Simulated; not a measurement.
# SnO₂: a line through an energy map, part 2 of 3

One line of a two-coordinate grid on SnO2 (R3m, No. 160; 12 atoms in the cell): amplitude of mode 3 (40i cm⁻¹) is varied, at amplitude of mode 1 (109i cm⁻¹) = −0.112 Å.

DFT LDA+D3(BJ), scalar-relativistic, plane waves, PAW. The steps go on from the part before.

### 7 Grid point (−0.112 Å, −0.020 Å)

Contents of input.yaml:

```yaml
crystal:
  lattice:
    - [3.5575294445, 2.0539405825, 2.9070862415]
    - [-3.5575294445, 2.0539405825, 2.9070862415]
    - [0.0, -4.1078811649, 2.9070862415]
  atoms:
    - { symbol: Sn, position: [0.864554227, 0.8644506049, 0.8645024149] }
    - { symbol: Sn, position: [0.3658594494, 0.3636836679, 0.8648351198] }
    - { symbol: Sn, position: [0.3636607763, 0.8648538959, 0.3658796511] }
    - { symbol: Sn, position: [0.8648163431, 0.3658823408, 0.3636634666] }
    - { symbol: O, position: [0.1373194277, 0.5683794481, 0.5833099512] }
    - { symbol: O, position: [0.594020664, 0.1591537434, 0.5790897347] }
    - { symbol: O, position: [0.5898567052, 0.5725434062, 0.148236802] }
    - { symbol: O, position: [0.6226972885, 0.6542360295, 0.6384669716] }
    - { symbol: O, position: [0.1380544315, 0.1592373611, 0.1486461063] }
    - { symbol: O, position: [0.1093252245, 0.072623905, 0.6388672691] }
    - { symbol: O, position: [0.1037644488, 0.654282031, 0.093677642] }
    - { symbol: O, position: [0.6234518961, 0.0781846828, 0.0882708712] }
basis:
  ecutwfc: 520.0
kpoints:
  mp_grid: { grid: [6, 6, 6] }
hamiltonian:
  xc: lda
  pseudopotentials: { kind: paw, paw: { folder: soft_1 } }
  dispersion: d3bj
scf:
  occupations: { method: gaussian, width: 0.05 }
output:
  forces: true
  stress: true
  eigenvalues: true
```

Command:

```
dft run input.yaml --threads 4 --pin off --max-ram 8192MiB --backend cpu --events-out ev --progress --plain --runs-dir out
```

The log of the run (excerpt; [...] marks lines left out):

```text
[...]
SCF converged after 8 iterations
Free energy (F): -27962.047556 eV
[...]
E sigma→0 (E₀):  -27962.047556 eV
Fermi energy:    11.804889 eV
[...]
--- Forces (eV/Å), atoms counted from 1 ---
  atom   1  Sn     0.00236509     0.02358974     0.00110527
  atom   2  Sn     0.00545007     0.00658492    -0.01067395
  atom   3  Sn     0.04995282     0.09043426    -0.00393261
[...]
  atom   5  O     -0.01866351    -0.17148317     0.10024825
  atom   6  O      0.01657442    -0.19064254     0.08996621
  atom   7  O      0.01087570     0.14245865    -0.07208035
  atom   8  O     -0.01527928    -0.06528421     0.00136522
[...]
--- Stress (GPa, compression-positive) ---
        1.027761      -2.179313      -3.138987
       -2.179313       0.088265       0.531536
       -3.138987       0.531536       0.512670
  P = ⅓ Tr σ = 0.5429 GPa (5.429 kbar)
--- Band table (eV; the first three rows and the last of 112) ---
[...]
```

Wall time 16 s (4 threads of Intel Xeon 6975P-C (Granite Rapids), shared host); peak memory 1.1 GiB.

Energy on the map's scale: −14.1 meV.

### 8 The run at (−0.112 Å, 0.000 Å)

Contents of input.yaml:

```yaml
crystal:
  lattice:
    - [3.5575294445, 2.0539405825, 2.9070862415]
    - [-3.5575294445, 2.0539405825, 2.9070862415]
    - [0.0, -4.1078811649, 2.9070862415]
  atoms:
    - { symbol: Sn, position: [0.864554227, 0.8644506049, 0.8645024149] }
    - { symbol: Sn, position: [0.3647571943, 0.364785923, 0.8648351198] }
    - { symbol: Sn, position: [0.3647630314, 0.8648538959, 0.364777396] }
    - { symbol: Sn, position: [0.8648163431, 0.3647800858, 0.3647657217] }
    - { symbol: O, position: [0.1373194277, 0.5704708037, 0.5812185956] }
    - { symbol: O, position: [0.5919293084, 0.1591537434, 0.5811810903] }
    - { symbol: O, position: [0.5919480607, 0.5704520506, 0.148236802] }
    - { symbol: O, position: [0.6226972885, 0.6542360295, 0.6384669716] }
    - { symbol: O, position: [0.1380544315, 0.1592373611, 0.1486461063] }
    - { symbol: O, position: [0.1065705038, 0.0753786257, 0.6388672691] }
    - { symbol: O, position: [0.1065191695, 0.654282031, 0.0909229213] }
    - { symbol: O, position: [0.6234518961, 0.0754299621, 0.0910255919] }
basis:
  ecutwfc: 520.0
kpoints:
  mp_grid: { grid: [6, 6, 6] }
hamiltonian:
  xc: lda
  pseudopotentials: { kind: paw, paw: { folder: soft_1 } }
  dispersion: d3bj
scf:
  occupations: { method: gaussian, width: 0.05 }
output:
  forces: true
  stress: true
  eigenvalues: true
```

Command:

```
dft run input.yaml --threads 4 --pin off --max-ram 8192MiB --backend cpu --events-out ev --progress --plain --runs-dir out
```

The log of the run (excerpt; [...] marks lines left out):

```text
[...]
SCF converged after 8 iterations
Free energy (F): -27962.048300 eV
[...]
E sigma→0 (E₀):  -27962.048300 eV
Fermi energy:    11.804250 eV
[...]
--- Forces (eV/Å), atoms counted from 1 ---
  atom   1  Sn     0.00237602     0.00051457     0.00088887
  atom   2  Sn    -0.00059136     0.00022205    -0.00026418
  atom   3  Sn    -0.00356129     0.00363506    -0.00346381
[...]
  atom   5  O     -0.01913355    -0.15366895     0.10874457
  atom   6  O      0.01772437    -0.15479326     0.10765228
  atom   7  O     -0.00065575     0.16394717    -0.09310393
  atom   8  O     -0.01993864    -0.06585931     0.00035243
[...]
--- Stress (GPa, compression-positive) ---
        0.935419      -2.215900      -3.120880
       -2.215900       0.120695       0.579934
       -3.120880       0.579934       0.511358
  P = ⅓ Tr σ = 0.5225 GPa (5.225 kbar)
--- Band table (eV; the first three rows and the last of 112) ---
[...]
```

It took 16 s on 4 threads of Intel Xeon 6975P-C (Granite Rapids), shared host; peak memory 1.1 GiB.

On the map this point reads −14.8 meV.

### 9 Point (−0.112 Å, 0.020 Å)

Contents of input.yaml:

```yaml
crystal:
  lattice:
    - [3.5575294445, 2.0539405825, 2.9070862415]
    - [-3.5575294445, 2.0539405825, 2.9070862415]
    - [0.0, -4.1078811649, 2.9070862415]
  atoms:
    - { symbol: Sn, position: [0.864554227, 0.8644506049, 0.8645024149] }
    - { symbol: Sn, position: [0.3636549393, 0.3658881781, 0.8648351198] }
    - { symbol: Sn, position: [0.3658652864, 0.8648538959, 0.3636751409] }
    - { symbol: Sn, position: [0.8648163431, 0.3636778307, 0.3658679768] }
    - { symbol: O, position: [0.1373194277, 0.5725621593, 0.5791272401] }
    - { symbol: O, position: [0.5898379529, 0.1591537434, 0.5832724458] }
    - { symbol: O, position: [0.5940394163, 0.5683606951, 0.148236802] }
    - { symbol: O, position: [0.6226972885, 0.6542360295, 0.6384669716] }
    - { symbol: O, position: [0.1380544315, 0.1592373611, 0.1486461063] }
    - { symbol: O, position: [0.1038157831, 0.0781333464, 0.6388672691] }
    - { symbol: O, position: [0.1092738902, 0.654282031, 0.0881682006] }
    - { symbol: O, position: [0.6234518961, 0.0726752414, 0.0937803126] }
basis:
  ecutwfc: 520.0
kpoints:
  mp_grid: { grid: [6, 6, 6] }
hamiltonian:
  xc: lda
  pseudopotentials: { kind: paw, paw: { folder: soft_1 } }
  dispersion: d3bj
scf:
  occupations: { method: gaussian, width: 0.05 }
output:
  forces: true
  stress: true
  eigenvalues: true
```

Command:

```
dft run input.yaml --threads 4 --pin off --max-ram 8192MiB --backend cpu --events-out ev --progress --plain --runs-dir out
```

The log of the run:

```text
Warning: <dir> the record states the generating functional pbe (its physics header spells it `PBE`), which answers neither for hamiltonian.xc's functional nor for the lda family's — results may be inconsistent (PPs are generated against a specific XC)
Warning: <dir> the record states the generating functional pbe (its physics header spells it `PBE`), which answers neither for hamiltonian.xc's functional nor for the lda family's — results may be inconsistent (PPs are generated against a specific XC)
Warning: the engine holds no damping parameters fitted to this dispersion correction and functional, so the run takes those fitted to pbe (hamiltonian.dispersion, under Limitations)
Warning: RAYON_NUM_THREADS=4 ignored (pool sized by the plan → 4); use --threads N
Engine: dft, x86_64-unknown-linux-gnu
[... 4 set-up lines as earlier in the session ...]
  exchange = slater_x
  correlation = pw_c
Crystal: 12 atoms, lattice volume = 127.452 Å³
Basis set: ecut = 520 eV, 3407 PW (Γ)
Bands: 64, of which v1, the nominal top of the filled ones, is band 52 counted from 1 (51 counted from 0)
Symmetry: 1 space group operations
Space group: P1 (ITA 1), of the structure as read, at distance tolerance 5.0e-5 Å
k-points: 112 of 216 (time reversal used)
Non-local potential: Sn, projectors of the file, l = 0: 2, l = 1: 2, l = 2: 2, l = 3: 1
Non-local potential: O, projectors of the file, l = 0: 2, l = 1: 2, l = 2: 1
PAW form: soft (Blöchl's): semilocal exchange-correlation on the pseudo side does not see the compensation charge
PAW frozen core: Sn, regenerated for the run's functional, and the local potential with it (the file was generated under x = pbe(κ = 0.804, μ = 0.2195149727645171), c = pbe(β = 0.06672455060314922))
PAW frozen core: O, regenerated for the run's functional, and the local potential with it (the file was generated under x = pbe(κ = 0.804, μ = 0.2195149727645171), c = pbe(β = 0.06672455060314922))
PAW one-centre angular grid: Sn, 590 points (default); XC on 64 Gauss nodes
PAW one-centre angular grid: O, 110 points (default); XC on 64 Gauss nodes
Initial density: superposition of atomic densities (chi_scale 0.1, normalization cell, long waves kept (reshape's long-wave potential 0.02 eV rms))
Initial wavefunctions: pseudopotential atomic-orbital guess
Functional: x = slater, c = lda
SCF iter   1: F=—  HF=-27963.475609 eV  |F-HF|=—  |Δ(HF+E_count)|=         —  Δρ=7.10e-2  dr2=5.08e0  ethr=3.10e-3  ⟨swp⟩=6.1  Hψ=28557  notcnv=0  defer=54
preconditioner: auto → Resta (q_TF=auto, 2.637 Å⁻¹)  ε∞=3.9  [insulator: Δε(μ)=1.405 eV  Ē_g=19.722 eV  σ=0.050 eV  W_gap=1.00  n_scr=32 (ndim 8)  ℏωp=33.5 eV  f_vac=0.000  D(μ)=0.00/eV (n_scr^D=0)  ε∞_Penn≈3.9]
SCF iter   2: F=—  HF=-27962.440539 eV  |F-HF|=—  |Δ(HF+E_count)|=    1.04e0  Δρ=3.63e-2  dr2=1.35e0  ethr=3.10e-3  ⟨swp⟩=3.0  Hψ=14568  notcnv=0  defer=880
SCF iter   3: F=—  HF=-27962.052831 eV  |F-HF|=—  |Δ(HF+E_count)|=   3.88e-1  Δρ=5.05e-3  dr2=3.46e-2  ethr=1.30e-3  ⟨swp⟩=2.0  Hψ=9092  notcnv=0  defer=880
SCF iter   4: F=—  HF=-27962.047401 eV  |F-HF|=—  |Δ(HF+E_count)|=   5.43e-3  Δρ=1.15e-3  dr2=2.05e-3  ethr=3.33e-5  ⟨swp⟩=2.8  Hψ=13626  notcnv=0  defer=428
automatic band count: iteration 4 solves 60 bands in place of 64: the levels show a gap, and the empty bands left out lie too high to hold charge; the band table lists the bands solved (type scf.n_extra_bands for more)
SCF iter   5: F=—  HF=-27962.047630 eV  |F-HF|=—  |Δ(HF+E_count)|=   2.29e-4  Δρ=2.78e-4  dr2=6.43e-5  ethr=1.97e-6  ⟨swp⟩=2.5  Hψ=10326  notcnv=0  defer=428
SCF iter   6: F=—  HF=-27962.047629 eV  |F-HF|=—  |Δ(HF+E_count)|=   8.84e-7  Δρ=9.77e-5  dr2=8.59e-6  ethr=6.18e-8  ⟨swp⟩=2.0  Hψ=12328  notcnv=0  defer=428
SCF iter   7: F=—  HF=-27962.047627 eV  |F-HF|=—  |Δ(HF+E_count)|=   2.29e-6  Δρ=1.39e-5  dr2=1.68e-7  ethr=8.26e-9  ⟨swp⟩=2.0  Hψ=12116  notcnv=0  defer=428
SCF iter   8: F=-27962.047627 eV  HF=-27962.047627 eV  |F-HF|=2.06e-9  |Δ(HF+E_count)|=   1.37e-7  Δρ=1.81e-6  dr2=5.79e-9  ethr=9.62e-11  ⟨swp⟩=12.8  Hψ=30230  notcnv=0
SCF 1 converged in 8 iterations: F = -27962.047627 eV  dr2 = 5.79e-9
SCF converged after 8 iterations
Free energy (F): -27962.047627 eV
Harris-Foulkes:  -27962.047627 eV  (|F-HF|=2.06e-9)
Internal energy: -27962.047627 eV  (E = F + TS)
E sigma→0 (E₀):  -27962.047627 eV
Fermi energy:    11.804871 eV
--- Per-component energies (eV) ---
  E_band       = -34.027864
  E_kinetic    = 2043.132425
  E_local      = -5331.064245  (includes V_loc(G=0)·N_el)
  E_nonlocal   = 1037.130820
  E_hartree    = 2476.012814
  E_xc         = -1064.502282
  E_vxc        = -1052.238861  (∫ρ·V_xc dr)
  E_paw        = -18134.671928  (= ΣΔE_a)
  E_vpaw       = -1683.018329  (= ΣTr[D̂ρ^β])
  E_aug_tail   = 0.002011  (compensation charges beyond the density's cutoff)
  E_ewald      = -8987.559646
  E_disp       = -3.002531  (pairwise vdW)
  E_core_change = 2.474936  (= ΣΔE_core)
  E_smearing   = -0.000000  (= −TS)
  E_closure    = -0.000000  (closes the sum)
  Σ components = -27962.047627   (vs F -27962.047627, Δ=0.00e0)
--- Forces (eV/Å), atoms counted from 1 ---
  atom   1  Sn     0.00224694    -0.02255503     0.00092038
  atom   2  Sn    -0.00728867     0.00227947     0.00807101
  atom   3  Sn    -0.04628086    -0.09012477    -0.00990570
  atom   4  Sn     0.04384497    -0.07105183    -0.00722812
  atom   5  O     -0.02168253    -0.13552584     0.11535409
  atom   6  O      0.02122290    -0.12184110     0.12038342
  atom   7  O     -0.01480088     0.18801579    -0.11748380
  atom   8  O     -0.02256505    -0.06648714     0.00076341
  atom   9  O      0.00310151     0.13599500    -0.12233378
  atom  10  O      0.03942043     0.01422994     0.03555849
  atom  11  O      0.03383726     0.07828737    -0.00277226
  atom  12  O     -0.03106101     0.08878060    -0.02132880
  max |Σ_I F_I| component: 4.99e-6 eV/Å
--- Stress (GPa, compression-positive) ---
        0.898132      -2.234468      -3.100730
       -2.234468       0.217159       0.625597
       -3.100730       0.625597       0.513048
  P = ⅓ Tr σ = 0.5428 GPa (5.428 kbar)
--- Band table (eV; the first three rows and the last of 112) ---
  k-point 0: bands = ["-9.4060", "-9.3605", "-9.3334", "-8.8623", "-8.7741", "-8.7125", "-8.6713", "-8.6093", "-8.5762", "-8.5674", "-8.5583", "-8.5139", "-8.5090", "-8.4964", "-8.4955", "-8.4903", "-8.4712", "-8.4351", "-8.3641", "-8.3091", "-8.0000", "-5.9679", "-5.8782", "-5.7378", "-4.2677", "-3.6748", "-3.6097", "-3.5241", "2.8977", "2.9983", "3.7474", "5.9878", "5.9945", "6.0833", "6.0925", "6.1406", "6.1603", "8.5723", "8.7573", "8.8763", "9.7783", "9.9874", "10.2810", "10.3852", "10.6489", "11.1109", "11.1219", "11.1559", "11.1920", "11.2383", "11.2493", "11.2999", "12.2792", "15.3018", "16.0355", "16.4446", "18.8390", "18.8998", "18.9876", "19.2918"]
  k-point 1: bands = ["-9.3694", "-9.3268", "-9.3020", "-8.8734", "-8.8271", "-8.7275", "-8.6502", "-8.6327", "-8.6028", "-8.5726", "-8.5629", "-8.5600", "-8.5122", "-8.5072", "-8.5058", "-8.4840", "-8.4754", "-8.4326", "-8.3678", "-8.3132", "-7.8951", "-6.0922", "-5.7986", "-5.5922", "-4.1921", "-3.8232", "-3.6985", "-3.6368", "2.9610", "3.2684", "3.8261", "5.8761", "5.9019", "6.0007", "6.1108", "6.4102", "6.7502", "8.1589", "8.5909", "8.9133", "9.1373", "9.9851", "10.3624", "10.4746", "10.6588", "10.8114", "10.8768", "10.9647", "11.1432", "11.1747", "11.2336", "11.2930", "13.0555", "15.5019", "16.0949", "16.4590", "18.5658", "18.8434", "19.1331", "19.3506"]
  k-point 2: bands = ["-9.2621", "-9.2320", "-9.2117", "-8.9477", "-8.9413", "-8.8850", "-8.6376", "-8.6204", "-8.6122", "-8.5896", "-8.5655", "-8.5578", "-8.5480", "-8.5397", "-8.5161", "-8.4963", "-8.4851", "-8.4228", "-8.3768", "-8.3223", "-7.5923", "-6.5830", "-5.3623", "-5.2102", "-4.2233", "-4.1436", "-4.0410", "-3.7119", "3.1172", "3.5043", "4.5142", "5.6913", "5.7291", "6.0777", "6.4737", "7.1326", "7.3548", "7.5818", "7.7529", "8.0672", "9.3475", "9.7330", "9.9544", "10.3929", "10.4621", "10.5798", "10.6531", "10.8416", "11.1117", "11.1402", "11.1897", "11.2883", "14.1788", "15.7247", "16.3002", "16.5509", "17.9983", "18.6835", "19.3198", "19.8828"]
  k-point 111: bands = ["-9.3057", "-9.2895", "-9.2772", "-9.2325", "-8.7789", "-8.7640", "-8.7159", "-8.6567", "-8.6523", "-8.6517", "-8.6464", "-8.6315", "-8.5013", "-8.4844", "-8.4659", "-8.4556", "-8.4528", "-8.3883", "-8.3592", "-8.3049", "-6.0395", "-5.6227", "-5.4411", "-5.3347", "-4.9881", "-4.9144", "-4.8627", "-4.8412", "5.0721", "5.1088", "5.2062", "5.4779", "7.3632", "7.4312", "7.5884", "7.6309", "7.8359", "7.9301", "8.1498", "8.2589", "8.3656", "8.4802", "8.8679", "9.0648", "9.4147", "9.4306", "9.4419", "9.6050", "9.6924", "9.9085", "9.9449", "9.9657", "16.3382", "16.3452", "16.6288", "16.9729", "18.8812", "19.2054", "19.7495", "21.1654"]
```

Wall time 16 s (4 threads of Intel Xeon 6975P-C (Granite Rapids), shared host); peak memory 1.1 GiB.

That is −14.2 meV from the zero.

[end of part 2 of 3]
